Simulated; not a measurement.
# Na3PS4: relaxing cell and atoms

Aim: for Na3PS4, one run (relaxing cell and atoms).

Method: DFT PBEsol, scalar-relativistic, plane waves, PAW.

**What was measured.**

From “Room-Temperature All-solid-state Rechargeable Sodium-ion Batteries with a Cl-doped Na3PS4 Superionic Conductor”, 2016, pmc:5028709, for a bulk crystal of Na3PS4: lattice constant a 6.952 Å; lattice constant c 7.076 Å.

How close the calculation comes is told below.

**1. The starting structure**

It takes space group P-42_1c (No. 114, tetragonal). Conventional cell: a = 6.959 Å, b = 6.959 Å, c = 7.083 Å, α = 90.00°, β = 90.00°, γ = 90.00°. Na (site symmetry 2) is surrounded by 6 S at 2.81 to 3.06 Å. Na (site symmetry -4) is surrounded by 4 S at 2.90 Å. Around P (site symmetry -4) lie 4 S at 2.05 Å. S (site symmetry 1) is surrounded by 1 P at 2.05 Å and 4 Na at 2.81 to 3.06 Å.

As a file:

```xyz
16
Lattice="6.9587 0.0000 0.0000 0.0000 6.9587 0.0000 0.0000 0.0000 7.0832" Properties=species:S:1:pos:R:3 pbc="T T T"
Na    0.0000    3.4794    3.0323
Na    3.4794    0.0000    4.0509
Na    3.4794    0.0000    0.5093
Na    0.0000    3.4794    6.5739
Na    0.0000    0.0000    0.0000
Na    3.4794    3.4794    3.5416
P     0.0000    0.0000    3.5416
P     3.4794    3.4794    0.0000
S     2.1857    2.4040    1.1762
S     2.4040    4.7730    5.9070
S     4.7730    4.5547    1.1762
S     4.5547    2.1857    5.9070
S     5.6650    1.0753    2.3654
S     5.8834    5.6650    4.7178
S     1.2937    5.8834    2.3654
S     1.0753    1.2937    4.7178
```

The structure rests on an entry of the Crystallography Open Database; cell or positions may have been set otherwise for this series.

**2. Relaxing cell and atoms: Na3PS4, no spin**

input.yaml

```yaml
crystal:
  lattice:
    - [6.9587, 0.0, 0.0]
    - [0.0, 6.9587, 0.0]
    - [0.0, 0.0, 7.0832]
  atoms:
    - { symbol: Na, position: [0.0, 0.5, 0.4281] }
    - { symbol: Na, position: [0.5, 0.0, 0.5719] }
    - { symbol: Na, position: [0.5, 0.0, 0.0719] }
    - { symbol: Na, position: [0.0, 0.5, 0.9281] }
    - { symbol: Na, position: [0.0, 0.0, 0.0] }
    - { symbol: Na, position: [0.5, 0.5, 0.5] }
    - { symbol: P, position: [0.0, 0.0, 0.5] }
    - { symbol: P, position: [0.5, 0.5, 0.0] }
    - { symbol: S, position: [0.31409, 0.34547, 0.16605] }
    - { symbol: S, position: [0.34547, 0.68591, 0.83395] }
    - { symbol: S, position: [0.68591, 0.65453, 0.16605] }
    - { symbol: S, position: [0.65453, 0.31409, 0.83395] }
    - { symbol: S, position: [0.81409, 0.15453, 0.33395] }
    - { symbol: S, position: [0.84547, 0.81409, 0.66605] }
    - { symbol: S, position: [0.18591, 0.84547, 0.33395] }
    - { symbol: S, position: [0.15453, 0.18591, 0.66605] }
scf:
  occupations: { method: gaussian, width: 0.02 }
output:
  forces: true
  stress: true
  eigenvalues: true
  write_density: true
  write_potential: true
  elf: true
  volumetric_format: npy
kpoints:
  mp_grid: { grid: [4, 4, 4] }
hamiltonian:
  xc: pbesol
relax:
  f_tol: 0.01
  adjacent_minimum: "off"
  cell: { stress_tol: 0.05 }
```

Run with:

```bash
> dft run input.yaml --threads 4 --pin off --max-ram 12288MiB --backend cpu --events-out ev --progress --plain --runs-dir out
```

Output:

```text
Warning: RAYON_NUM_THREADS=4 ignored (pool sized by the plan → 4); use --threads N
Engine: dft, x86_64-unknown-linux-gnu
Pseudopotentials: kind: paw
Pseudopotential: Na, paw, valence charge 9, recommended cutoff 420 eV (normal), Na.paw
Pseudopotential: P, paw, valence charge 5, recommended cutoff 420 eV (normal), P.paw
Pseudopotential: S, paw, valence charge 6, recommended cutoff 420 eV (normal), S.paw
Functional definition: PBEsol
  exchange = pbesol_x
  correlation = pbesol_c
Crystal: 16 atoms, lattice volume = 342.993 Å³
Basis set: ecut = 420 eV, 6723 PW (Γ), exchange–correlation on 96×96×96 points (8 copies of the dense FFT grid, shifted against one another)
Bands: 72, of which v1, the nominal top of the filled ones, is band 56 counted from 1 (55 counted from 0)
Symmetry: 8 space group operations
Space group: P-421c (ITA 114), of the structure as read, at distance tolerance 7.0e-5 Å
k-points: 18 of 64 (time reversal used)
Non-local potential: Na, projectors of the file, l = 0: 3, l = 1: 2, l = 2: 1
Non-local potential: P, projectors of the file, l = 0: 2, l = 1: 2, l = 2: 2
Non-local potential: S, projectors of the file, l = 0: 2, l = 1: 2, l = 2: 2
PAW form: soft (Blöchl's): semilocal exchange-correlation on the pseudo side does not see the compensation charge
PAW frozen core: Na, regenerated for the run's functional, and the local potential with it (the file was generated under x = pbe(κ = 0.804, μ = 0.2195149727645171), c = pbe(β = 0.06672455060314922))
PAW frozen core: P, regenerated for the run's functional, and the local potential with it (the file was generated under x = pbe(κ = 0.804, μ = 0.2195149727645171), c = pbe(β = 0.06672455060314922))
PAW frozen core: S, regenerated for the run's functional, and the local potential with it (the file was generated under x = pbe(κ = 0.804, μ = 0.2195149727645171), c = pbe(β = 0.06672455060314922))
PAW one-centre angular grid: Na, 110 points (default); XC on 64 Gauss nodes
PAW one-centre angular grid: P, 110 points (default); XC on 64 Gauss nodes
PAW one-centre angular grid: S, 110 points (default); XC on 64 Gauss nodes
Initial density: superposition of atomic densities (neutral atoms: chi_scale 0, normalization atom), corrected by the library's trained network
Initial wavefunctions: pseudopotential atomic-orbital guess
Functional: x = pbesol(κ = 0.804, μ = 0.12345679012345678), c = pbesol(β = 0.046)
SCF iter   1: F=—  HF=-17428.884711 eV  |F-HF|=—  |Δ(HF+E_count)|=         —  Δρ=3.23e-3  dr2=4.42e-2  ethr=1.77e-3  ⟨swp⟩=8.4  Hψ=5860  notcnv=0  defer=8
preconditioner: auto → Resta (q_TF=auto, 2.264 Å⁻¹)  ε∞=3.5  [insulator: Δε(μ)=2.195 eV  Ē_g=10.086 eV  σ=0.020 eV  W_gap=1.00  n_scr=80 (ndim 8)  ℏωp=16.0 eV  f_vac=0.009  D(μ)=0.00/eV (n_scr^D=0)  ε∞_Penn≈3.5]
SCF iter   2: F=—  HF=-17428.864047 eV  |F-HF|=—  |Δ(HF+E_count)|=   2.07e-2  Δρ=1.43e-3  dr2=8.47e-3  ethr=3.95e-5  ⟨swp⟩=2.9  Hψ=2694  notcnv=0  defer=149
SCF iter   3: F=—  HF=-17428.863267 eV  |F-HF|=—  |Δ(HF+E_count)|=   7.80e-4  Δρ=3.23e-4  dr2=5.12e-4  ethr=7.56e-6  ⟨swp⟩=2.9  Hψ=2137  notcnv=0  defer=149
SCF iter   4: F=—  HF=-17428.863373 eV  |F-HF|=—  |Δ(HF+E_count)|=   1.06e-4  Δρ=1.31e-4  dr2=9.97e-5  ethr=4.57e-7  ⟨swp⟩=2.4  Hψ=1839  notcnv=0  defer=149
SCF iter   5: F=—  HF=-17428.863661 eV  |F-HF|=—  |Δ(HF+E_count)|=   2.88e-4  Δρ=3.78e-5  dr2=4.28e-6  ethr=8.91e-8  ⟨swp⟩=2.0  Hψ=1578  notcnv=0  defer=149
SCF iter   6: F=—  HF=-17428.863667 eV  |F-HF|=—  |Δ(HF+E_count)|=   6.24e-6  Δρ=9.89e-6  dr2=2.87e-7  ethr=3.82e-9  ⟨swp⟩=3.4  Hψ=2528  notcnv=0  defer=149
SCF iter   7: F=-17428.863667 eV  HF=-17428.863667 eV  |F-HF|=1.80e-8  |Δ(HF+E_count)|=   1.05e-7  Δρ=2.80e-6  dr2=2.31e-8  ethr=8.93e-11  ⟨swp⟩=16.8  Hψ=10005  notcnv=0
SCF 1 converged in 7 iterations: F = -17428.863667 eV  dr2 = 2.31e-8
relax step   1: F+E_penalty+E_count = -17428.86366712 eV  Δ(F+E_penalty+E_count) = +0.000e0 eV  max|allowed force component| = 1.638e-1 eV/Å  Δτ_max = 0.0000 Å  P = -0.151 GPa  Ω = 342.993 Å³  (7 SCF iters, dr2 threshold 1.00e-7 eV, accepted)
[... 12 lines left out ...]
relax step   2: F+E_penalty+E_count = -17428.89520520 eV  Δ(F+E_penalty+E_count) = -3.154e-2 eV  max|allowed force component| = 1.448e-2 eV/Å  Δτ_max = 0.0270 Å  P = -0.133 GPa  Ω = 335.618 Å³  energy of the carried Pulay correction = +3.379e-4 eV  (5 SCF iters, dr2 threshold 1.60e-6 eV, accepted)
[... 11 lines left out ...]
relax step   3: F+E_penalty+E_count = -17428.89660931 eV  Δ(F+E_penalty+E_count) = -1.404e-3 eV  max|allowed force component| = 7.080e-3 eV/Å  Δτ_max = 0.0077 Å  P = -0.006 GPa  Ω = 333.879 Å³  energy of the carried Pulay correction = +4.187e-4 eV  (6 SCF iters, dr2 threshold 5.12e-8 eV, accepted)
[... 9 lines left out ...]
relax step   4: F+E_penalty+E_count = -17428.89622946 eV  Δ(F+E_penalty+E_count) = +3.799e-4 eV  max|allowed force component| = 7.051e-3 eV/Å  Δτ_max = 0.0000 Å  P = -0.007 GPa  Ω = 333.879 Å³  stress off target by 1.15e-2 GPa  SCF on the basis re-selected at this cell (its energy is not comparable with the rows above)  (4 SCF iters)
basis re-selected at this cell: Δ(F+E_penalty+E_count) = +3.799e-4 eV, ΔP = -0.001 GPa vs the last step (what re-selecting the basis moved, of the pressure what is left beyond the Pulay correction that the steps carried, after the strain that the cell walked since its last selection, with what the two solves' SCF thresholds leave and, on support functions, any second-order correction that the steps lacked; it is no measure of the basis error at this ecutwfc). This SCF's stress stands 1.15e-2 GPa from its target on what of the cell is left free (relax.cell.stress_tol is 5.00e-2 GPa) and its largest allowed force component is 7.05e-3 eV/Å (relax.f_tol is 1.00e-2 eV/Å): within both
SCF converged after 4 iterations
Free energy (F): -17428.896229 eV
Harris-Foulkes:  -17428.896229 eV  (|F-HF|=1.42e-10)
Internal energy: -17428.896229 eV  (E = F + TS)
E sigma→0 (E₀):  -17428.896229 eV
Fermi energy:    5.158430 eV
--- Per-component energies (eV) ---
  E_band       = -1303.430777
  E_kinetic    = 1732.370324
  E_local      = -8996.476415  (includes V_loc(G=0)·N_el)
  E_nonlocal   = 989.418035
  E_hartree    = 3193.001966
  E_xc         = -1127.477385
  E_vxc        = -1126.152766  (∫ρ·V_xc dr)
  E_paw        = -7301.844847  (= ΣΔE_a)
  E_vpaw       = -288.594187  (= ΣTr[D̂ρ^β])
  E_aug_tail   = -0.000095  (compensation charges beyond the density's cutoff)
  E_ewald      = -5918.803760
  E_core_change = 0.915949  (= ΣΔE_core)
  E_smearing   = -0.000000  (= −TS)
  E_closure    = 0.000000  (closes the sum)
  Σ components = -17428.896229   (vs F -17428.896229, Δ=0.00e0)
--- Forces (eV/Å), atoms counted from 1 ---
  atom   1  Na    -0.00000000    -0.00000000    -0.00321533
  atom   2  Na    -0.00000000    -0.00000000     0.00321533
  atom   3  Na     0.00000000     0.00000000     0.00321533
  atom   4  Na     0.00000000     0.00000000    -0.00321533
  atom   5  Na     0.00000000    -0.00000000     0.00000000
  atom   6  Na     0.00000000    -0.00000000     0.00000000
  atom   7  P     -0.00000000     0.00000000     0.00000000
  atom   8  P     -0.00000000    -0.00000000     0.00000000
  atom   9  S      0.00043898     0.00705070    -0.00354203
  atom  10  S      0.00705070    -0.00043898     0.00354203
  atom  11  S     -0.00043898    -0.00705070    -0.00354203
  atom  12  S     -0.00705070     0.00043898     0.00354203
  atom  13  S      0.00043898    -0.00705070     0.00354203
  atom  14  S      0.00705070     0.00043898    -0.00354203
  atom  15  S     -0.00043898     0.00705070     0.00354203
  atom  16  S     -0.00705070    -0.00043898    -0.00354203
  max |Σ_I F_I| component: 2.60e-18 eV/Å
--- Stress (GPa, compression-positive) ---
       -0.011496       0.000000      -0.000000
        0.000000      -0.011496      -0.000000
       -0.000000      -0.000000       0.001518
  P = ⅓ Tr σ = -0.0072 GPa (-0.072 kbar)
--- Band table (eV; the first three rows and the last of 18) ---
  k-point 0: bands = ["-46.6311", "-46.6311", "-46.4613", "-46.4613", "-46.4597", "-46.4597", "-18.7320", "-18.7320", "-18.7314", "-18.7314", "-18.6943", "-18.6937", "-18.5814", "-18.5809", "-18.5602", "-18.5602", "-18.5576", "-18.5576", "-18.5434", "-18.5434", "-18.5321", "-18.5321", "-18.5310", "-18.5310", "-10.9668", "-10.7523", "-7.9767", "-7.9767", "-7.9689", "-7.7458", "-7.7458", "-7.7176", "-3.9228", "-3.2794", "-0.9080", "-0.9004", "-0.9004", "-0.0868", "-0.0868", "-0.0772", "0.8102", "0.8258", "1.8848", "1.9099", "1.9099", "2.4569", "2.4765", "2.5157", "2.5157", "2.5293", "3.1741", "3.1741", "3.1767", "4.0669", "4.1046", "4.1046", "6.2121", "7.0514", "8.2582", "8.2772", "8.2772", "8.6639", "8.8263", "8.8801", "8.8801", "9.6124", "9.6643", "9.6718", "9.9531", "10.6231", "10.6231", "10.8357"]
[... 3 lines left out ...]
--- Relaxed structure (3 steps of the walk, 3 accepted, 1 SCFs on fresh bases) ---
  F+E_penalty+E_count = -17428.89622946 eV   max|allowed force component| = 7.051e-3 eV/Å   (the final SCF, on the basis selected at the relaxed cell)
  cell:  # Å, volume = 333.8785 Å³
    - [6.89744119672991, -3.3505137460794e-34, 3.478524007172519e-18]
    - [-3.3505137460794e-34, 6.89744119672991, -1.3880699805186084e-33]
    - [3.540759229109516e-18, -1.412904319198903e-33, 7.017985505671893]
  atoms:
    - { symbol: Na, position: [8.851505868169406e-20, 0.5, 0.4280001082681769] }
    - { symbol: Na, position: [0.5, 2.9060405558604304e-34, 0.571999891731823] }
    - { symbol: Na, position: [0.5, -1.1070630688992113e-34, 0.07199989173182311] }
    - { symbol: Na, position: [8.851505868169387e-20, 0.5, 0.9280001082681771] }
    - { symbol: Na, position: [8.569290167229874e-20, 2.2141261377984227e-34, 3.330788601019827e-34] }
    - { symbol: Na, position: [0.5, 0.5, 0.5] }
    - { symbol: P, position: [8.569290167229886e-20, 2.767657672248028e-35, 0.5] }
    - { symbol: P, position: [0.5, 0.5, 0.0] }
    - { symbol: S, position: [0.30989218630620463, 0.3451717538660001, 0.16821795495734196] }
    - { symbol: S, position: [0.3451717538660001, 0.6901078136937954, 0.8317820450426582] }
    - { symbol: S, position: [0.6901078136937954, 0.6548282461339999, 0.16821795495734196] }
    - { symbol: S, position: [0.6548282461339999, 0.30989218630620463, 0.8317820450426582] }
    - { symbol: S, position: [0.8098921863062045, 0.15482824613399992, 0.3317820450426582] }
    - { symbol: S, position: [0.845171753866, 0.8098921863062045, 0.668217954957342] }
    - { symbol: S, position: [0.19010781369379529, 0.845171753866, 0.3317820450426582] }
    - { symbol: S, position: [0.15482824613399992, 0.19010781369379529, 0.668217954957342] }
```

It took 19 s on 4 threads of Intel Xeon 6975P-C (Granite Rapids), shared host; peak memory 1 GiB.

Relaxation path:

```
step  energy from step 1 (eV/cell)  largest force component (eV/Å)  pressure (GPa)  volume (Å³)
   1                        0.0000                          0.1638           -0.15       342.99
   2                       -0.0315                          0.0145           -0.13       335.62
   3                       -0.0329                          0.0071           -0.01       333.88
   4                       -0.0326                          0.0071           -0.01       333.88
```

Step 1 is the start. Step 4 repeats the geometry before it on a plane-wave basis chosen anew for that cell, so its energy need not be comparable with the rows above.

|  | before | after | change |
| --- | --- | --- | --- |
| a (Å) | 6.959 | 6.897 | -0.9 % |
| b (Å) | 6.959 | 6.897 | -0.9 % |
| c (Å) | 7.083 | 7.018 | -0.9 % |
| volume (Å³/atom) | 21.44 | 20.87 | -2.7 % |
| shortest distance (Å) | 2.053 | 2.062 | +0.5 % |
| space group (0.01 Å) | P-42_1c | P-42_1c | same |

Forces and stress were held to the start's 8 operations: a distortion of lower symmetry was not tested.

Density in a lattice plane of the grid's cell (edges 6.90 and 7.02 Å, at 0.000 of the third edge), which holds Na and P.

Ten even steps from ' ' (0.02 e/Å³) to '@' (20.70 e/Å³):
```
++--                                          --
                                                
                                                
                                                
                                                
                                                
                      ......                    
                    ..++##++..                  
                    ..++%%++..                  
                      ..::..                    
                                                
                                                
                                                
                                                
                                                
                                                
                      ......                    
                    ..++##++..                  
++--                ..++%%++..                --
@@**..                ..::..                ..**
```
Columns run along the first of these edges and rows up along the second, over one cell in 24 and 20 even steps from the bottom left corner. Atoms in the plane (fractional): Na at (0.50, 0.57), Na at (0.50, 0.07), Na at (0.00, 0.00), P at (0.00, 0.50).

ELF in the same plane.

Ten even steps from ' ' (0.00) to '@' (0.81):
```
++####::              ::--::              ::####
++==::                                      ::==
        ......                      ......      
    ..--====::..                  ..::====--..  
....--++****++::..              ..::++****++--..
::--==++**##**==..    ..::..    ..==**##**++==--
++**********++--    ==######==    --++**********
**##%%##++==--..  ..****==****..  ..--==++##%%##
  ::####==::..    ::##++--++##::    ..::==####::
    ==##==::..      ==######==      ..::==##==  
  --%%%%**====--..    ::--::    ..--====**%%%%--
**%%@@%%########**::          ::**########%%@@%%
++**##%%%%%%@@@@%%++::      ::++%%@@@@%%%%%%##**
::--++##%%@@@@@@%%++..      ..++%%@@@@@@%%##++--
..::==##@@@@@@%%++::          ::++%%@@@@@@##==::
    ::**%%%%##++::    ..::..    ::++##%%%%**::  
      ..====--..    ==######==    ..--====..    
++==..    ....    ::##**==**##::    ....    ..==
++####::          --##++--++##--          ::####
..==##--          ..++######++..          --##==
```
Columns run along the first of these edges and rows up along the second, over one cell in 24 and 20 even steps from the bottom left corner. Atoms in the plane (fractional): Na at (0.50, 0.57), Na at (0.50, 0.07), Na at (0.00, 0.00), P at (0.00, 0.50).

Both are smooth fields of the valence electrons: close to the nuclei they are not physical.

The highest ELF values outside the cores: 0.92 on the S–Na line, 0.9 Å from S; 0.92 in the shell around S, 0.9 Å from S; 0.92 beside S, off the lines to its neighbours, 0.8 Å from S.

**3. Summary of results**

| step | volume (Å³/atom) | pressure (GPa) | energy (eV) | gap on the mesh (eV) | time |
| --- | --- | --- | --- | --- | --- |
| 2 | 20.87 | 0.0 | -17428.896 | 2.11 | 19 s |

| quantity | value |
| --- | --- |
| relaxed cell, step 2 | a = 6.897 Å, b = 6.897 Å, c = 7.018 Å, α = 90.00°, β = 90.00°, γ = 90.00° |

What this shows: Measured lattice constant a of Na3PS4: 6.952 Å (quoted in “Room-Temperature All-solid-state Rechargeable Sodium-ion Batteries with a Cl-doped Na3PS4 Superionic Conductor”, 2016, pmc:5028709). This calculation gives 6.897 Å (-0.8 %). Measured lattice constant c of Na3PS4: 7.076 Å (quoted in “Room-Temperature All-solid-state Rechargeable Sodium-ion Batteries with a Cl-doped Na3PS4 Superionic Conductor”, 2016, pmc:5028709). This calculation gives 7.018 Å (-0.8 %). That is the cell relaxed with PBEsol, without thermal expansion or zero-point motion.

These are semilocal Kohn-Sham gaps, which aren't the measured quantity. Such gaps usually fall short of the measured ones.
